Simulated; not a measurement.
# Two structures of Na3Ga: comparison of enthalpies under pressure, by script

The task is a comparison of enthalpies under pressure, for two structures of Na3Ga.

Program: the Python package of the program. Level of theory: DFT LDA, plane waves, PAW. These are calculated values, not measurements.

**1. The structure**

Na3Ga Fm-3m: Symmetry: Fm-3m, No. 225, cubic system. The conventional cell has a = 7.651 Å, b = 7.651 Å, c = 7.651 Å, α = 90.00°, β = 90.00°, γ = 90.00°. Na (site symmetry -43m) has 4 Na at 3.31 Å and 4 Ga at 3.31 Å as nearest neighbours. Na (site symmetry m-3m) has 8 Na at 3.31 Å as nearest neighbours. Ga (site symmetry m-3m) is surrounded by 8 Na at 3.31 Å.

Na3Ga Pm-3m: The structure is cubic, space group Pm-3m (No. 221). The conventional cell has a = 4.832 Å, b = 4.832 Å, c = 4.832 Å, α = 90.00°, β = 90.00°, γ = 90.00°. Na (site symmetry 4/mmm) has 8 Na at 3.42 Å and 4 Ga at 3.42 Å as nearest neighbours. Ga (site symmetry m-3m) is surrounded by 12 Na at 3.42 Å.

No structure file is read: the coordinates are typed or built in the script.

**2. The script**

The input, transition.py:

```python
'''Enthalpies of two structures of Na3Ga under pressure.'''

import csv
import warnings

import dft
import numpy as np


def ground_state(name, crystal, pressure=0.0):
    calc = crystal.calculation()
    calc = calc.functional('lda')
    calc = calc.basis(460).kpoints(spacing=0.3)
    calc = calc.occupations('fermi_dirac', width=0.05)
    calc = calc.relax(force_tolerance=0.02, cell=True, pressure=pressure)
    return calc.run()


def volume_per_atom(outcome):
    return abs(np.linalg.det(outcome.lattice.cell_ang)) / len(outcome.lattice.sites)

warnings.simplefilter('ignore', dft.DeckWarning)

phases = {}
fm_3m = (
    dft.Lattice.fcc(7.65124)
    .space_group(225)
    .atom('Na', (0.25, 0.75, 0.75))
    .atom('Na', (0.5, 0.0, 0.0))
    .atom('Ga', (0.0, 0.0, 0.0))
    .primitive()
)
phases['Fm-3m'] = fm_3m
pm_3m = (
    dft.Lattice.from_parameters(4.831935, 4.831935, 4.831935, alpha=90.0, beta=90.0, gamma=90.0)
    .atom('Na', (0.5, 0.0, 0.5))
    .atom('Na', (0.0, 0.5, 0.5))
    .atom('Na', (0.5, 0.5, 0.0))
    .atom('Ga', (0.0, 0.0, 0.0))
)
phases['Pm-3m'] = pm_3m

# enthalpy per atom at each pressure
pressures = [0, 20, 40, 60]
enthalpy, volume = {name: [] for name in phases}, {name: [] for name in phases}
for p in pressures:
    for name, crystal in phases.items():
        o = ground_state(name, crystal, pressure=p)
        volume[name].append(volume_per_atom(o))
        enthalpy[name].append(o.report['energy_sigma0_ev'] / len(o.lattice.sites) + p * volume[name][-1] / 160.21766)
gap = np.array(enthalpy['Pm-3m']) - np.array(enthalpy['Fm-3m'])
rows = [(p, va, vb, 1000 * d) for p, va, vb, d in zip(pressures, volume['Fm-3m'], volume['Pm-3m'], gap)]
with open('transition.csv', 'w', newline='') as handle:
    writer = csv.writer(handle)
    writer.writerow(['P (GPa)', 'V Fm-3m (A^3/atom)', 'V Pm-3m (A^3/atom)', 'H(Pm-3m) - H(Fm-3m) (meV/atom)'])
    writer.writerows([round(v, 4) if isinstance(v, float) else v for v in row] for row in rows)
print(open('transition.csv').read())
crossings = [p0 - g0 * (p1 - p0) / (g1 - g0) for p0, p1, g0, g1 in zip(pressures, pressures[1:], gap, gap[1:]) if g0 * g1 < 0]
print('crossing near', [round(float(p), 1) for p in crossings], 'GPa') if crossings else print('no crossing in this range')
```

**3. Launch**

Run with:

```
$ python transition.py
```

The log of the run:

```text
P (GPa),V Fm-3m (A^3/atom),V Pm-3m (A^3/atom),H(Pm-3m) - H(Fm-3m) (meV/atom)
0,24.7066,25.3139,20.1052
20,15.8404,15.9993,52.9715
40,13.3415,13.4418,69.0669
60,11.9283,12.0033,80.2485

no crossing in this range
```

Run time: 79 s. Hardware: 1 thread of Arm Neoverse V2, shared host; peak memory 0.42 GiB.

**4. The engine's runs**

From the records of these 8 runs:

```
run  space group at the end  pressure asked (GPa)  energy from run 1 (meV/atom)  final volume (Å³/atom)  pressure (GPa)  SCF cycles in all  CPU time (s)
  1                   Fm-3m                     0                          0.00                   24.71            0.00                 44           8.1
  2                   Pm-3m                     0                         20.11                   25.31           -0.03                 28           5.7
  3                   Fm-3m                    20                        373.24                   15.84           19.98                 53           9.6
  4                   Pm-3m                    20                        406.38                   16.00           19.99                 46           9.4
  5                   Fm-3m                    40                        822.44                   13.34           39.97                 61            11
  6                   Pm-3m                    40                        866.45                   13.44           39.97                 53            11
  7                   Fm-3m                    60                       1256.56                   11.93           59.97                 60            11
  8                   Pm-3m                    60                       1308.74                   12.00           59.97                 53            11
```

Energies are extrapolated to zero smearing width, as in the script. 

Enthalpy H = E + pV of the second structure less the first:

```
pressure (GPa)  ΔH (meV/atom)
             0           20.1
            20           53.0
            40           69.1
            60           80.2
```

**5. Path of the relaxation of run 6**

Step by step:

| step | energy from step 1 (eV/cell) | largest force component (eV/Å) | pressure (GPa) | volume (Å³) |
| --- | --- | --- | --- | --- |
| 1 | 0.0000 | 0.0000 | -1.44 | 112.81 |
| 2 | -0.0497 | 0.0000 | 0.71 | 97.11 |
| 3 | 0.1772 | 0.0000 | 4.98 | 82.93 |
| 4 | 0.8545 | 0.0000 | 13.10 | 70.20 |
| 5 | 2.2530 | 0.0000 | 28.28 | 58.85 |
| 6 | 3.6958 | 0.0000 | 44.12 | 52.35 |
| 7 | 3.2916 | 0.0000 | 39.63 | 53.90 |
| 8 | 3.3240 | 0.0000 | 39.99 | 53.77 |
| 9 | 3.3261 | 0.0000 | 39.97 | 53.77 |

Step 1 is the start.

«Before» is this run's own start, a guessed cell, not the cell at zero pressure.

|  | before | after | change |
| --- | --- | --- | --- |
| a (Å) | 4.832 | 3.774 | -21.9 % |
| b (Å) | 4.832 | 3.774 | -21.9 % |
| c (Å) | 4.832 | 3.774 | -21.9 % |
| volume (Å³/atom) | 28.20 | 13.44 | -52.3 % |
| shortest distance (Å) | 3.417 | 2.669 | -21.9 % |
| space group (0.01 Å) | Pm-3m | Pm-3m | same |

Forces and stress were held to the start's 48 operations: a distortion of lower symmetry was not tested.

Under a set pressure the enthalpy E + pV is minimised, so E itself may rise.

**6. The relaxation of run 7, step by step**

Step by step:

| step | E - E(step 1) (eV/cell) | largest force component (eV/Å) | pressure (GPa) | volume (Å³) |
| --- | --- | --- | --- | --- |
| 1 | 0.0000 | 0.0000 | -1.67 | 111.98 |
| 2 | -0.0737 | 0.0000 | 0.46 | 96.39 |
| 3 | 0.1282 | 0.0000 | 4.70 | 82.31 |
| 4 | 0.7780 | 0.0000 | 12.82 | 69.68 |
| 5 | 2.1502 | 0.0000 | 28.13 | 58.41 |
| 6 | 4.7573 | 0.0000 | 57.76 | 48.23 |
| 7 | 4.9885 | 0.0000 | 60.47 | 47.61 |
| 8 | 4.9478 | 0.0000 | 60.00 | 47.71 |
| 9 | 4.9503 | 0.0000 | 59.97 | 47.71 |

Step 1 is the start.

Lengths and angles in the start's conventional setting:

«Before» is this run's own start, a guessed cell, not the cell at zero pressure.

|  | before | after | change |
| --- | --- | --- | --- |
| a (Å) | 7.651 | 5.757 | -24.8 % |
| b (Å) | 7.651 | 5.757 | -24.8 % |
| c (Å) | 7.651 | 5.757 | -24.8 % |
| volume (Å³/atom) | 27.99 | 11.93 | -57.4 % |
| shortest distance (Å) | 3.313 | 2.493 | -24.8 % |
| space group (0.01 Å) | Fm-3m | Fm-3m | same |

The run keeps the 48 symmetry operations of the start, so it could not have lowered the symmetry.

Under a set pressure the enthalpy E + pV is minimised, so E itself may rise.

**7. What came out**

| quantity | value |
| --- | --- |
| runs compared | 8 |
| crossing of the enthalpies | none in the range |

The first structure (Fm-3m) stays lower over the whole range, and pressure widens its lead. In run 6, the volume shrank by 52.3 % over 7 moves under the 40 GPa asked, and the space group stayed Pm-3m. In run 7, the volume shrank by 57.4 % over 7 moves under the 60 GPa asked, and the space group stayed Fm-3m. Reading the output:
- At a fixed pressure a relaxation lowers the enthalpy F + PV, while F alone can rise.
- For the metals among these phases the mesh is modest: their energies are good to some meV an atom at best.
- The cells come from databases of deposited and of computed structures, and not all need be stable phases.
- Only these two structures are compared, at zero temperature and with their symmetry kept; either may be hypothetical, and another phase may be lower than both. Differences under a few tens of meV an atom lie within the error of mesh and functional.
